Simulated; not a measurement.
CoMo:

```xyz
2
Lattice="2.6949 0.0000 0.0000 -1.3475 2.3339 0.0000 0.0000 0.0000 4.1836" Properties=species:S:1:pos:R:3 pbc="T T T"
Mo    0.0000    1.5559    0.0000
Co    1.3475    0.7780    2.0918
```

The cell comes from a database or a generator and needn't be the stable form of this composition.

- Program: an electronic-structure code
- Task: relaxation of cell and atoms
- Functional: BLYP
- Potentials or basis: built-in PAW
- Cutoff: 420 eV (not typed: the program's choice for these potentials)
- k mesh: 11 × 11 × 7
- Occupations: fermi-dirac, width 0.05 eV
- Spin: collinear spin, ferromagnetic start
- Starting moments: [1.0, 2.0] μB

At the start: volume 13.16 Å³/atom.

Task: Where does the relaxation end?

Result: It ends after 8 steps and the volume is 13.84 Å³/atom (+5.2 %); space group P-6m2 (No. 187, to 0.05 Å); moment 0.58 μB per cell.

The path:
| step | energy change (eV) | largest force (eV/Å) | volume (Å³) |
| --- | --- | --- | --- |
| 1 | 0.0000 | 0.0000 | 26.31 |
| 2 | -0.0414 | 0.0000 | 28.07 |
| 3 | -0.0467 | 0.0000 | 27.68 |
| 4 | -0.0468 | 0.0000 | 27.65 |
| 5 | -0.0468 | 0.0000 | 27.66 |
| 6 | -0.0480 | 0.0000 | 27.66 |
| 7 | -0.0480 | 0.0000 | 27.67 |
| 8 | -0.0480 | 0.0000 | 27.67 |

Final structure:
```
Mo Co
1.0
     2.73584    0.00000    0.00000
    -1.36792    2.36930    0.00000
     0.00000    0.00000    4.26882
Mo Co
1 1
Direct
  0.33333 0.66667 0.00000
  0.66667 0.33333 0.50000
```

Caveat: the plane-wave basis is chosen anew once the cell has moved, so the energies of steps on either side of that aren't comparable; the PAW data sets come from PBE, with cores solved anew for the run's functional, which leaves a small shift of forces and pressure.

Timing: the BLYP cell relaxation behind this (2 atoms in its input) took 2 min (wall time) on 2 threads of Intel Xeon at 2.5 GHz (Skylake/Cascade Lake), with a peak memory of 0.43 GiB. Launch command: `dft run input.yaml --threads 2 --pin off --max-ram 5632MiB --backend cpu --events-out ev --progress --plain --runs-dir out`. The host was shared, and the program was a development build.
